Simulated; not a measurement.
# CH5BClIn: a spread of methods and bases

How do the results and run time of CH5BClIn respond when the settings are drawn wide?

Method: the settings change from run to run; program: unnamed code, Gaussian basis.

### 1 The geometry

An earlier PBE0-D4 in a triple-zeta def2 set relaxation fixed the geometry. In takes a core potential in def2 sets; no spin-orbit term is included.

SMILES `C[B](Cl)[InH2]`, 9 atoms, charge 0, spin multiplicity 1.

Atoms are counted from 1 here; the program's logs count them from 0.

Bond lengths: C1–B2 1.555 Å, C1–H5 1.093 Å, C1–H6 1.100 Å, C1–H7 1.093 Å, B2–Cl3 1.768 Å, B2–In4 2.263 Å, In4–H8 1.732 Å, In4–H9 1.732 Å. Angles: B2–C1–H5 114.1°, B2–C1–H6 106.4°, B2–C1–H7 113.0°, H5–C1–H6 107.4°, H5–C1–H7 109.8°, H6–C1–H7 105.6°, C1–B2–Cl3 117.8°, C1–B2–In4 127.3°, Cl3–B2–In4 114.8°, B2–In4–H8 122.6°, B2–In4–H9 122.3°, H8–In4–H9 115.0°.

### 2 r2SCAN/STO-3G

Options: charge +1, multiplicity 2, high accuracy.

in.yaml reads:

```yaml
crystal:
  periodic: [false, false, false]
  atoms:
    - {symbol: C, position_ang: [0.370621, 1.168406, -0.917703]}
    - {symbol: B, position_ang: [0.606961, -0.008541, 0.070137]}
    - {symbol: Cl, position_ang: [2.277782, -0.452953, 0.439284]}
    - {symbol: In, position_ang: [-0.961189, -1.305762, 1.060000]}
    - {symbol: H, position_ang: [1.233698, 1.826598, -1.043148]}
    - {symbol: H, position_ang: [0.159137, 0.713995, -1.897373]}
    - {symbol: H, position_ang: [-0.514047, 1.761466, -0.671374]}
    - {symbol: H, position_ang: [-1.581547, -2.746484, 0.324645]}
    - {symbol: H, position_ang: [-1.591406, -0.956727, 2.635531]}
basis:
  gaussian: {orbitals: STO-3G}
total_charge: 1
magnetization: {spin_polarized: true, initial_magnetization: 1}
hamiltonian: {xc: {name: r2SCAN}}
accuracy: high
output: {forces: true}
```

Command:

```bash
$ dft run in.yaml --threads 2 --pin off --events-out ev --progress --plain --max-ram 20480MiB --backend cpu
```

Standard output (excerpt; [...] marks lines left out):

```text
Functional definition: r2SCAN
  name "r2SCAN"
  cite "Furness, Kaplan, Ning, Perdew & Sun, J. Phys. Chem. Lett. 11, 8208 (2020) doi:10.1021/acs.jpclett.0c02405"
  cite "Furness, Kaplan, Ning, Perdew & Sun, J. Phys. Chem. Lett. 11, 9248 (2020) doi:10.1021/acs.jpclett.0c03077"
  parent r2scan
[...]
1004 factors; integrals over basis functions are off by at most 6.1e-9 eV
[...]
mean field -168850.53713160 eV, -6205.1427885817 hartree, gradient 4.1e-8 eV, S^2 0.751007; 3 other end points of the search recorded, 0 dependent functions left out
[...]
reference -168850.53713276 eV, -6205.1427886241 hartree; 41, 40 occupied and 10, 11 virtual orbitals, 1004 factors
Total energy: -168850.53713276 eV, -6205.1427886241 hartree
Atom 0 at     0.370621     1.168406    -0.917703 Å, force    -1.177702    -0.225058    -0.058994 eV/Å
Atom 1 at     0.606961    -0.008541     0.070137 Å, force     0.239770    -0.513790     0.522028 eV/Å
Atom 2 at     2.277782    -0.452953     0.439284 Å, force    -0.227127    -0.450756     0.343984 eV/Å
Atom 3 at    -0.961189    -1.305762     1.060000 Å, force    -1.046443    -0.953571     0.759064 eV/Å
Atom 4 at     1.233698     1.826598    -1.043148 Å, force     0.431377     0.098466     0.244430 eV/Å
Atom 5 at     0.159137     0.713995    -1.897373 Å, force    -0.069844    -0.123329    -0.399126 eV/Å
Atom 6 at    -0.514047     1.761466    -0.671374 Å, force    -0.254927     0.300634     0.025321 eV/Å
Atom 7 at    -1.581547    -2.746484     0.324645 Å, force     1.050648     1.616344     0.157963 eV/Å
Atom 8 at    -1.591406    -0.956727     2.635531 Å, force     1.054247     0.251060    -1.594670 eV/Å
Dipole moment:    -0.235083     0.234445    -0.229211 e Å
```

It took 10 s on 2 threads of AMD EPYC 7R13, shared host.

Largest force 1.934 eV/Å, ⟨S²⟩ 0.751.

### 3 B2GP-PLYP/def2-mTZVP

Options: relativity set to scalar, high accuracy.

in.yaml: that of step 2 with these lines changed.

```diff
@@ -13,7 +13,4 @@
 basis:
-  gaussian: {orbitals: STO-3G}
-total_charge: 1
-magnetization: {spin_polarized: true, initial_magnetization: 1}
-hamiltonian: {xc: {name: r2SCAN}}
+  gaussian: {orbitals: def2-mTZVP}
+hamiltonian: {xc: {name: B2GP-PLYP}, pseudopotentials: {relativity: scalar}}
 accuracy: high
-output: {forces: true}
```

Launched as before.

Standard output (excerpt; [...] marks lines left out):

```text
Functional definition: B2GP-PLYP
  name "B2GP-PLYP"
  cite "Karton, Tarnopolsky, Lamère, Schatz & Martin, J. Phys. Chem. A 112, 12868 (2008) doi:10.1021/jp801805p"
  cite "Becke, Phys. Rev. A 38, 3098 (1988) doi:10.1103/PhysRevA.38.3098"
  cite "Lee, Yang & Parr, Phys. Rev. B 37, 785 (1988) doi:10.1103/PhysRevB.37.785"
[...]
2385 factors; integrals over basis functions are off by at most 4.1e-9 eV
[...]
mean field -19503.71733354 eV, -716.7483919133 hartree, gradient 9.7e-8 eV, S^2 0.000000; 0 other end points of the search recorded, 0 dependent functions left out
11 core orbitals not correlated: weight in the atoms' cores, before any rotation towards them, 1.000 or more for the frozen orbitals, at most 0.000 for the correlated occupied ones
reference -19503.71735632 eV, -716.7483927503 hartree; 16, 16 occupied and 84, 84 virtual orbitals, 2385 factors
second order -14.92480372 eV of doubles, -0.00000000 eV of singles
Total energy: -19509.09028566 eV, -716.9458442617 hartree
Relativity: scalar
```

Wall time 7 s (2 threads of AMD EPYC 7R13, shared host).

### 4 PBE0-DH/def2-TZVPD

Set apart from the defaults: high accuracy.

in.yaml: that of step 3 with these lines changed.

```diff
@@ -13,4 +13,5 @@
 basis:
-  gaussian: {orbitals: def2-mTZVP}
-hamiltonian: {xc: {name: B2GP-PLYP}, pseudopotentials: {relativity: scalar}}
+  gaussian: {orbitals: def2-TZVPD}
+hamiltonian: {xc: {name: PBE0-DH}}
 accuracy: high
+output: {forces: true}
```

Same command.

Standard output (excerpt; [...] marks lines left out):

```text
Functional definition: PBE0-DH
  name "PBE0-DH"
  cite "Brémond & Adamo, J. Chem. Phys. 135, 024106 (2011) doi:10.1063/1.3604569"
  cite "Perdew, Burke & Ernzerhof, Phys. Rev. Lett. 77, 3865 (1996) doi:10.1103/PhysRevLett.77.3865"
[...]
3795 factors; integrals over basis functions are off by at most 4.1e-9 eV
[...]
mean field -19480.64114692 eV, -715.9003576966 hartree, gradient 8.7e-8 eV, S^2 0.000000; 0 other end points of the search recorded, 0 dependent functions left out
11 core orbitals not correlated: weight in the atoms' cores, before any rotation towards them, 1.000 or more for the frozen orbitals, at most 0.000 for the correlated occupied ones
reference -19480.64115021 eV, -715.9003578175 hartree; 16, 16 occupied and 194, 194 virtual orbitals, 3795 factors
second order -24.93296454 eV of doubles, -0.00000000 eV of singles
[...]
Total energy: -19483.75777078 eV, -716.0148915108 hartree
Atom 0 at     0.370621     1.168406    -0.917703 Å, force    -0.009325     0.059622    -0.073231 eV/Å
Atom 1 at     0.606961    -0.008541     0.070137 Å, force     0.012775    -0.018676     0.016985 eV/Å
Atom 2 at     2.277782    -0.452953     0.439284 Å, force    -0.071831     0.026508    -0.023812 eV/Å
Atom 3 at    -0.961189    -1.305762     1.060000 Å, force    -0.035315    -0.045934     0.035317 eV/Å
Atom 4 at     1.233698     1.826598    -1.043148 Å, force    -0.088239    -0.068304     0.017929 eV/Å
Atom 5 at     0.159137     0.713995    -1.897373 Å, force     0.025334     0.037895     0.098536 eV/Å
Atom 6 at    -0.514047     1.761466    -0.671374 Å, force     0.094365    -0.061532    -0.017378 eV/Å
Atom 7 at    -1.581547    -2.746484     0.324645 Å, force     0.035901     0.080275     0.031159 eV/Å
Atom 8 at    -1.591406    -0.956727     2.635531 Å, force     0.036335    -0.009854    -0.085504 eV/Å
Dipole moment:    -0.089633     0.243198    -0.215127 e Å
```

Wall time 61 s (2 threads of AMD EPYC 7R13, shared host); peak memory 1.5 GiB.

Largest force 0.114 eV/Å, dipole 1.62 D.

### 5 B97M-V/x2c-TZVPPall

Set apart from the defaults: coordinates scaled by 1.12.

in.yaml reads:

```yaml
crystal:
  periodic: [false, false, false]
  atoms:
    - {symbol: C, position_ang: [0.415095, 1.308615, -1.027828]}
    - {symbol: B, position_ang: [0.679796, -0.009565, 0.078554]}
    - {symbol: Cl, position_ang: [2.551116, -0.507307, 0.491999]}
    - {symbol: In, position_ang: [-1.076531, -1.462454, 1.187200]}
    - {symbol: H, position_ang: [1.381742, 2.045790, -1.168325]}
    - {symbol: H, position_ang: [0.178234, 0.799675, -2.125058]}
    - {symbol: H, position_ang: [-0.575733, 1.972842, -0.751939]}
    - {symbol: H, position_ang: [-1.771332, -3.076062, 0.363602]}
    - {symbol: H, position_ang: [-1.782375, -1.071534, 2.951795]}
basis:
  gaussian: {orbitals: x2c-TZVPPall}
hamiltonian: {xc: {name: B97M-V}}
output: {forces: true}
```

The command is unchanged.

Standard output:

```text
Functional definition: B97M-V
  name "B97M-V"
  cite "Mardirossian & Head-Gordon, J. Chem. Phys. 142, 074111 (2015) doi:10.1063/1.4907719"
  cite "Becke, J. Chem. Phys. 107, 8554 (1997) doi:10.1063/1.475007"
  cite "Vydrov & Van Voorhis, J. Chem. Phys. 133, 244103 (2010) doi:10.1063/1.3521275"
  # Of w^i u^j: cxij and so on, Table III.
  parameter cx00 = 1.000
  parameter cx01 = 1.308
  parameter cx02 = 1.901
  parameter cx10 = 0.416
  parameter cx11 = 3.070
  parameter css00 = 1.000
  parameter css02 = -1.855
  parameter css10 = -5.668
  parameter css32 = -20.497
  parameter css42 = -20.364
  parameter cos00 = 1.000
  parameter cos01 = 1.573
  parameter cos03 = -6.298
  parameter cos10 = 2.535
  parameter cos32 = -6.427
  parameter b = 6.0
  parameter c = 0.01
  gx(w, u) = cx00 + cx01*u + cx02*u^2 + (cx10 + cx11*u)*w
  gss(w, u) = css00 + css02*u^2 + css10*w + (css32*w^3 + css42*w^4)*u^2
  gos(w, u) = cos00 + cos01*u + cos03*u^3 + cos10*w + cos32*w^3*u^2
  exchange = spin_sum(e_x_unif_s*gx(b97_w, b97_u_x))
  correlation = spin_sum(e_c_pw_mod_same_spin*gss(b97_w, b97_u_same))
      + integral(e_c_pw_mod_opposite_spin*gos(b97_w_opposite, b97_u_opposite)) + vv10(b, c)
1495 factors; their error is unknown
mean field evaluation 1: about -174350.6706 eV, gradient 4.7e1 eV
mean field evaluation 2: about -174340.4542 eV, gradient 7.1e1 eV
mean field evaluation 4: about -174356.6647 eV, gradient 8.1e0 eV
mean field evaluation 8: about -174356.8753 eV, gradient 2.7e-1 eV
mean field evaluation 16: about -174356.8514 eV, gradient 6.4e-4 eV
mean field -174356.85141588 eV, -6407.4961062150 hartree, gradient 8.1e-5 eV, S^2 0.000000; 0 other end points of the search recorded, 0 dependent functions left out
the calculation of the forces begins
reference -174356.85149139 eV, -6407.4961089898 hartree; 41, 41 occupied and 193, 193 virtual orbitals, 1495 factors
Total energy: -174356.85149139 eV, -6407.4961089898 hartree
Relativity: scalar
Atom 0 at     0.415095     1.308615    -1.027828 Å, force     0.000880    -0.088578    -0.461416 eV/Å
Atom 1 at     0.679796    -0.009565     0.078554 Å, force     0.946892     0.962697    -0.835072 eV/Å
Atom 2 at     2.551116    -0.507307     0.491999 Å, force    -2.696673     0.782826    -0.650018 eV/Å
Atom 3 at    -1.076531    -1.462454     1.187200 Å, force     0.023153    -0.113660     0.099256 eV/Å
Atom 4 at     1.381742     2.045790    -1.168325 Å, force    -2.554318    -1.966973     0.400405 eV/Å
Atom 5 at     0.178234     0.799675    -2.125058 Å, force     0.623719     1.285186     2.806927 eV/Å
Atom 6 at    -0.575733     1.972842    -0.751939 Å, force     2.624130    -1.785443    -0.646545 eV/Å
Atom 7 at    -1.771332    -3.076062     0.363602 Å, force     0.512876     1.165368     0.550805 eV/Å
Atom 8 at    -1.782375    -1.071534     2.951795 Å, force     0.519340    -0.241424    -1.264342 eV/Å
Dipole moment:    -0.182198     0.265834    -0.230729 e Å
```

Wall time 14 s (2 threads of AMD EPYC 7R13, shared host).

Largest force 3.249 eV/Å, dipole 1.90 D.

### 6 B97/STO-3G

in.yaml reads:

```yaml
crystal:
  periodic: [false, false, false]
  atoms:
    - {symbol: C, position_ang: [0.370621, 1.168406, -0.917703]}
    - {symbol: B, position_ang: [0.606961, -0.008541, 0.070137]}
    - {symbol: Cl, position_ang: [2.277782, -0.452953, 0.439284]}
    - {symbol: In, position_ang: [-0.961189, -1.305762, 1.060000]}
    - {symbol: H, position_ang: [1.233698, 1.826598, -1.043148]}
    - {symbol: H, position_ang: [0.159137, 0.713995, -1.897373]}
    - {symbol: H, position_ang: [-0.514047, 1.761466, -0.671374]}
    - {symbol: H, position_ang: [-1.581547, -2.746484, 0.324645]}
    - {symbol: H, position_ang: [-1.591406, -0.956727, 2.635531]}
basis:
  gaussian: {orbitals: STO-3G}
hamiltonian: {xc: {name: B97}}
output: {forces: true}
```

Same command.

Standard output (excerpt; [...] marks lines left out):

```text
Functional definition: B97
  name "B97"
  cite "Becke, J. Chem. Phys. 107, 8554 (1997) doi:10.1063/1.475007"
[...]
      + integral(e_c_pw_opposite_spin*poly(b97_u_opposite, cos0, cos1, cos2))
665 factors; integrals over basis functions are off by at most 9.4e-5 eV
[...]
mean field -168848.11069511 eV, -6205.0536186852 hartree, gradient 8.8e-6 eV, S^2 0.000000; 0 other end points of the search recorded, 0 dependent functions left out
[...]
reference -168848.11071141 eV, -6205.0536192842 hartree; 41, 41 occupied and 10, 10 virtual orbitals, 665 factors
Total energy: -168848.11071141 eV, -6205.0536192842 hartree
Atom 0 at     0.370621     1.168406    -0.917703 Å, force     0.008237     0.157163    -0.379845 eV/Å
Atom 1 at     0.606961    -0.008541     0.070137 Å, force    -2.681161    -1.518721     1.279114 eV/Å
Atom 2 at     2.277782    -0.452953     0.439284 Å, force     1.490602    -0.237830     0.205334 eV/Å
Atom 3 at    -0.961189    -1.305762     1.060000 Å, force    -0.239049    -0.185989     0.149990 eV/Å
Atom 4 at     1.233698     1.826598    -1.043148 Å, force     0.190226     0.287723    -0.077144 eV/Å
Atom 5 at     0.159137     0.713995    -1.897373 Å, force    -0.013895    -0.020930    -0.319706 eV/Å
Atom 6 at    -0.514047     1.761466    -0.671374 Å, force    -0.197879     0.249223     0.115440 eV/Å
Atom 7 at    -1.581547    -2.746484     0.324645 Å, force     0.717731     1.672685     0.850226 eV/Å
Atom 8 at    -1.591406    -0.956727     2.635531 Å, force     0.725189    -0.403323    -1.823409 eV/Å
Dipole moment:    -0.353966     0.074446    -0.095714 e Å
```

Run time: 2.2 s. Hardware: 2 threads of AMD EPYC 7R13, shared host.

Largest force 3.336 eV/Å, dipole 1.80 D.

(Continued in part 2 of 2.)
